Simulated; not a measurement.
**BeS+ (doublet): correlated methods under varied settings at distance S1–Be2 = 1.686 Å**

Aim: run BeS+ (doublet) at one geometry under a spread of methods and options, and see what each costs and gives.

Program: an electronic-structure code, Gaussian basis. Level of theory: the settings change from run to run. These are calculated values, not measurements.

39 further runs of the same task are left out: 22 for a known fault of the program, 12 that didn't finish, 5 set aside as unsound or not needed.

## Step 1: The geometry

The geometry derives from a PBE0/def2-TZVP stationary point (not a proven minimum). One bond is set to the value named and the two fragments are kept rigid.

2 atoms, charge 1, spin multiplicity 2.

Atoms are counted from 1 here; the program's logs count them from 0.

Bond lengths: S1–Be2 1.686 Å.

Coordinates:

```xyz
2
charge 1, multiplicity 2
S     0.0000    0.0000    0.0000
Be    0.0000    0.0000    1.6860
```

## Step 2: BCCD(T) on UHF/cc-pVDZ

File in.yaml:

```yaml
crystal:
  periodic: [false, false, false]
  atoms:
    - {symbol: S, position_ang: [0.000000, 0.000000, 0.000000]}
    - {symbol: Be, position_ang: [0.000000, 0.000000, 1.686000]}
basis:
  gaussian: {orbitals: cc-pVDZ}
total_charge: 1
magnetization: {spin_polarized: true, initial_magnetization: 1}
correlation: {method: bccd_t, electrons: outside_noble_gas}
```

On the command line:

```sh
$ dft run in.yaml --threads 1 --pin off --events-out ev --progress --plain --max-ram 2393MiB
```

The program printed (excerpt; [...] marks lines left out):

```text
Functional definition: HF
  name "HF"
  cite "Fock, Z. Phys. 61, 126 (1930) doi:10.1007/BF01340294"
  parent pbe
[...]
322 factors; integrals over basis functions are off by at most 1.0e-3 eV
[...]
mean field -11206.52013718 eV, -411.8320189890 hartree, gradient 3.4e-6 eV, S^2 0.758029; 7 other end points of the search recorded, 0 dependent functions left out
determinant -11206.52013718 eV, -411.8320189890 hartree, with singles and doubles -11210.32022415 eV, -411.9716696097 hartree
determinant -11204.67673177 eV, -411.7642750898 hartree, with singles and doubles -11207.72180795 eV, -411.8761795754 hartree
determinant -11204.59773253 eV, -411.7613719213 hartree, with singles and doubles -11208.55562025 eV, -411.9068216122 hartree
determinant -11204.17089504 eV, -411.7456859328 hartree, with singles and doubles -11207.30226296 eV, -411.8607615815 hartree
6 core orbitals not correlated: weight in the atoms' cores, before any rotation towards them, 1.000 or more for the frozen orbitals, at most 0.000 for the correlated occupied ones
reference -11206.52013718 eV, -411.8320189890 hartree; 4, 3 occupied and 22, 23 virtual orbitals, 322 factors
second order -3.26446222 eV of doubles, -0.00000000 eV of singles
cycle   1  -3.79385569 eV  change    6.2e-3 eV  update   6.6e-3
[...]
cycle   9  -3.79332565 eV  change    9.1e-7 eV  update   4.2e-6
perturbative correction -0.11755933 eV, -0.0043202257 hartree
Total energy: -11210.43102215 eV, -411.9757413610 hartree
```

Wall time 1.3 s (1 thread of Arm Neoverse V2, shared host).

From the report: ⟨S²⟩ of the determinant 0.758 (pure doublet: 0.75); correlation -3.9109 eV; largest double amplitude 0.06.

## Step 3: CASCI(3,5)/def2-SVPD

File in.yaml:

```yaml
crystal:
  periodic: [false, false, false]
  atoms:
    - {symbol: S, position_ang: [0.000000, 0.000000, 0.000000]}
    - {symbol: Be, position_ang: [0.000000, 0.000000, 1.686000]}
basis:
  gaussian: {orbitals: def2-SVPD}
total_charge: 1
magnetization: {spin_polarized: false, initial_magnetization: 1}
correlation: {active_space: {window: {electrons: 3, orbitals: 5}, fixed_orbitals: true}}
```

The command is unchanged.

The program printed:

```text
Functional definition: HF
  name "HF"
  cite "Fock, Z. Phys. 61, 126 (1930) doi:10.1007/BF01340294"
  parent pbe
  exchange = exact_x
  correlation = 0
399 factors; integrals over basis functions are off by at most 2.4e-4 eV
mean field evaluation 1: about -11200.6244 eV, gradient 2.0e1 eV
mean field evaluation 2: about -11200.6813 eV, gradient 2.0e1 eV
mean field evaluation 4: about -11202.3313 eV, gradient 1.7e0 eV
mean field evaluation 8: about -11202.3753 eV, gradient 1.1e-1 eV
mean field evaluation 16: about -11202.2738 eV, gradient 3.5e0 eV
mean field -11202.37539619 eV, -411.6797025673 hartree, gradient 1.8e-6 eV, S^2 0.750000; 2 other end points of the search recorded, 0 dependent functions left out
reference -11202.37539619 eV, -411.6797025673 hartree; 10, 9 occupied and 29, 30 virtual orbitals, 399 factors
state -11202.49813090 eV, -411.6842129846 hartree
Total energy: -11202.49813090 eV, -411.6842129846 hartree
```

It took 0.21 s on 1 thread of Arm Neoverse V2, shared host.

From the report: 14 determinants; active occupations 1.99, 1.00, 0.01, 0.00, 0.00.

## Step 4: BCCD(T)/6-31++G**

File in.yaml:

```yaml
crystal:
  periodic: [false, false, false]
  atoms:
    - {symbol: S, position_ang: [0.000000, 0.000000, 0.000000]}
    - {symbol: Be, position_ang: [0.000000, 0.000000, 1.686000]}
basis:
  gaussian: {orbitals: "6-31++G**"}
total_charge: 1
magnetization: {spin_polarized: true, initial_magnetization: 1}
hamiltonian: {xc: {name: PBE0}}
correlation: {method: bccd_t, electrons: outside_noble_gas}
```

Same command.

The program printed (excerpt; [...] marks lines left out):

```text
Functional definition: PBE0
  name "PBE0"
  cite "Adamo & Barone, J. Chem. Phys. 110, 6158 (1999) doi:10.1063/1.478522"
  cite "Perdew, Burke & Ernzerhof, Phys. Rev. Lett. 77, 3865 (1996) doi:10.1103/PhysRevLett.77.3865"
  parent pbe
[...]
352 factors; integrals over basis functions are off by at most 1.1e-3 eV
[...]
mean field -11220.97628547 eV, -412.3632726400 hartree, gradient 1.3e-6 eV, S^2 0.753066; 2 other end points of the search recorded, 0 dependent functions left out
6 core orbitals not correlated: weight in the atoms' cores, before any rotation towards them, 1.000 or more for the frozen orbitals, at most 0.000 for the correlated occupied ones
reference -11205.75712871 eV, -411.8039789452 hartree; 4, 3 occupied and 32, 33 virtual orbitals, 352 factors
second order -3.36367644 eV of doubles, -0.07181502 eV of singles
cycle   1  -3.72255447 eV  change   -2.9e-1 eV  update   5.4e-2
[...]
cycle  11  -3.85555474 eV  change   -1.6e-6 eV  update   8.3e-6
perturbative correction -0.13220512 eV, -0.0048584485 hartree
Total energy: -11209.74488858 eV, -411.9505264172 hartree
```

It took 2.2 s on 1 thread of Arm Neoverse V2, shared host.

From the report: ⟨S²⟩ of the determinant 0.753 (pure doublet: 0.75); correlation -3.9878 eV; largest double amplitude 0.05.

## Step 5: MRCISD+Q(relaxed)(3,7)/cc-pVDZ

File in.yaml:

```yaml
crystal:
  periodic: [false, false, false]
  atoms:
    - {symbol: S, position_ang: [0.000000, 0.000000, 0.000000]}
    - {symbol: Be, position_ang: [0.000000, 0.000000, 1.686000]}
basis:
  gaussian: {orbitals: cc-pVDZ}
total_charge: 1
magnetization: {spin_polarized: false, initial_magnetization: 1}
correlation: {method: fic_mrcisd_q_relaxed, electrons: outside_noble_gas, active_space: {window: {electrons: 3, orbitals: 7}}}
```

Launched as before.

The program printed (excerpt; [...] marks lines left out):

```text
Functional definition: HF
  name "HF"
  cite "Fock, Z. Phys. 61, 126 (1930) doi:10.1007/BF01340294"
  parent pbe
[...]
322 factors; integrals over basis functions are off by at most 1.0e-3 eV
[...]
mean field -11206.42521623 eV, -411.8285307086 hartree, gradient 8.6e-7 eV, S^2 0.750000; 2 other end points of the search recorded, 0 dependent functions left out
reference -11206.42521623 eV, -411.8285307086 hartree; 10, 9 occupied and 22, 23 virtual orbitals, 322 factors
state -11207.35712985 eV, -411.8627779026 hartree
contracted CI cycle   1: correlation 0.00000000 eV, 0.0000000000 hartree, residual 1.25e1 eV
contracted CI cycle   2: correlation -2.70462631 eV, -0.0993931837 hartree, residual 2.89e0 eV
contracted CI cycle   3: correlation -2.87710467 eV, -0.1057316465 hartree, residual 1.17e0 eV
contracted CI cycle   4: correlation -2.90850226 eV, -0.1068854867 hartree, residual 5.68e-1 eV
contracted CI cycle   5: correlation -2.91681987 eV, -0.1071911533 hartree, residual 2.79e-1 eV
contracted CI cycle   6: correlation -2.91886250 eV, -0.1072662183 hartree, residual 1.23e-1 eV
contracted CI cycle   7: correlation -2.91924139 eV, -0.1072801424 hartree, residual 4.93e-2 eV
contracted CI cycle   8: correlation -2.91929993 eV, -0.1072822935 hartree, residual 2.04e-2 eV
contracted CI cycle   9: correlation -2.91931083 eV, -0.1072826941 hartree, residual 9.50e-3 eV
contracted CI cycle  10: correlation -2.91931294 eV, -0.1072827716 hartree, residual 4.00e-3 eV
contracted CI cycle  11: correlation -2.91931329 eV, -0.1072827845 hartree, residual 1.63e-3 eV
contracted CI cycle  12: correlation -2.91931335 eV, -0.1072827868 hartree, residual 7.66e-4 eV
state -11207.35712985 eV, -411.8627779026 hartree; corrected -11210.46622340 eV, -411.9770349831 hartree
Total energy: -11210.46622340 eV, -411.9770349831 hartree
```

It took 3.2 s on 1 thread of Arm Neoverse V2, shared host.

From the report: 75 determinants; active occupations 1.96, 1.00, 0.01, 0.01, 0.01, 0.00, 0.00.

## Step 6: HF/cc-pVDZ

Edit in.yaml of step 5 so:

```diff
@@ -9,2 +9,4 @@
 magnetization: {spin_polarized: false, initial_magnetization: 1}
-correlation: {method: fic_mrcisd_q_relaxed, electrons: outside_noble_gas, active_space: {window: {electrons: 3, orbitals: 7}}}
+hamiltonian: {xc: hf}
+accuracy: high
+output: {orbitals: {seedname: orbitals}}
```

Same command.

The program printed:

```text
Functional definition: HF
  name "HF"
  cite "Fock, Z. Phys. 61, 126 (1930) doi:10.1007/BF01340294"
  parent pbe
  exchange = exact_x
  correlation = 0
612 factors; integrals over basis functions are off by at most 3.6e-9 eV
mean field evaluation 1: about -11204.8429 eV, gradient 1.9e1 eV
mean field evaluation 2: about -11204.9053 eV, gradient 1.9e1 eV
mean field evaluation 4: about -11206.3842 eV, gradient 1.6e0 eV
mean field evaluation 8: about -11206.4251 eV, gradient 1.0e-1 eV
mean field evaluation 16: about -11206.4253 eV, gradient 2.0e-8 eV
mean field -11206.42525826 eV, -411.8285322532 hartree, gradient 2.1e-8 eV, S^2 0.750000; 0 other end points of the search recorded, 0 dependent functions left out
reference -11206.42525826 eV, -411.8285322532 hartree; 10, 9 occupied and 22, 23 virtual orbitals, 612 factors
Total energy: -11206.42525826 eV, -411.8285322532 hartree
```

Run time: 0.3 s. Hardware: 1 thread of Arm Neoverse V2, shared host.

## Step 7: CCSDT on UHF/6-31++G**

File in.yaml:

```yaml
crystal:
  periodic: [false, false, false]
  atoms:
    - {symbol: S, position_ang: [0.000000, 0.000000, 0.000000]}
    - {symbol: Be, position_ang: [0.000000, 0.000000, 1.686000]}
basis:
  gaussian: {orbitals: "6-31++G**"}
total_charge: 1
magnetization: {spin_polarized: true, initial_magnetization: 1}
correlation: {method: ccsdt, electrons: outside_noble_gas, diis_vectors: 4}
output: {forces: true}
```

Same command.

The program printed (excerpt; [...] marks lines left out):

```text
Functional definition: HF
  name "HF"
  cite "Fock, Z. Phys. 61, 126 (1930) doi:10.1007/BF01340294"
  parent pbe
[...]
641 factors; integrals over basis functions are off by at most 1.3e-7 eV
[...]
mean field -11205.92240404 eV, -411.8100527013 hartree, gradient 1.9e-6 eV, S^2 0.757500; 5 other end points of the search recorded, 0 dependent functions left out
determinant -11205.92240404 eV, -411.8100527013 hartree, with singles and doubles -11209.68496909 eV, -411.9483244167 hartree
determinant -11204.13833514 eV, -411.7444893788 hartree, with singles and doubles -11207.17512019 eV, -411.8560891708 hartree
determinant -11204.04819734 eV, -411.7411768758 hartree, with singles and doubles -11207.92991926 eV, -411.8838275249 hartree
determinant -11203.59844665 eV, -411.7246488427 hartree, with singles and doubles -11206.75932468 eV, -411.8408089676 hartree
6 core orbitals not correlated: weight in the atoms' cores, before any rotation towards them, 1.000 or more for the frozen orbitals, at most 0.000 for the correlated occupied ones
reference -11205.92240404 eV, -411.8100527013 hartree; 4, 3 occupied and 32, 33 virtual orbitals, 641 factors
second order -3.23184757 eV of doubles, -0.00000000 eV of singles
cycle   1  -3.60994860 eV  change   -3.8e-1 eV  update   6.4e-2
[...]
cycle  22  -3.91185266 eV  change    1.0e-7 eV  update   7.6e-7
[...]
Total energy: -11209.83425669 eV, -411.9538106349 hartree
Atom 0 at     0.000000     0.000000     0.000000 Å, force     0.000000     0.000000    -4.650125 eV/Å
Atom 1 at     0.000000     0.000000     1.686000 Å, force     0.000000    -0.000000     4.650125 eV/Å
Dipole moment:     0.000000     0.000000     1.417062 e Å
```

Wall time 32 s (1 thread of Arm Neoverse V2, shared host); peak memory 0.43 GiB.

From the report: ⟨S²⟩ of the determinant 0.758 (pure doublet: 0.75); correlation -3.9119 eV; T1 0.021; largest double amplitude 0.06.

## Step 8: All runs side by side

Where basis and cores are those of an earlier FCI/cc-pVDZ run (-11210.4593 eV), and the state is the same kind, the miss against it is given.

| level | correlated | functions | energy (eV) | from FCI (meV) | time |
| --- | --- | --- | --- | --- | --- |
| BCCD(T) on UHF/cc-pVDZ | outside noble gas | 32 | -11210.4310 | 28.3 | 1.3 s |
| CASCI(3,5)/def2-SVPD |  | 39 | -11202.4981 |  | 0.21 s |
| BCCD(T)/6-31++G** (on PBE0 orbitals) | outside noble gas | 42 | -11209.7449 |  | 2.2 s |
| MRCISD+Q(relaxed)(3,7)/cc-pVDZ | outside noble gas | 32 | -11210.4662 | -6.9 | 3.2 s |
| HF/cc-pVDZ |  | 32 | -11206.4253 | 4034.1 | 0.3 s |
| CCSDT on UHF/6-31++G** | outside noble gas | 42 | -11209.8343 |  | 32 s |

## Step 9: What came out

| quantity | value |
| --- | --- |
| runs | 6 |
| quickest | CASCI(3,5)/def2-SVPD, 0.21 s |
| slowest | CCSDT on UHF/6-31++G**, 32 s |

What this shows: Total energies in different bases, with other cores or another treatment of relativity can't be set against each other. CCSDT on UHF/6-31++G** took 150 times as long as CASCI(3,5)/def2-SVPD; the jobs differ in more than the method. Among the correlated runs with a miss given, it spans -7 to +28 meV. Hartree-Fock, CASSCF and CASCI lack dynamic correlation by design.
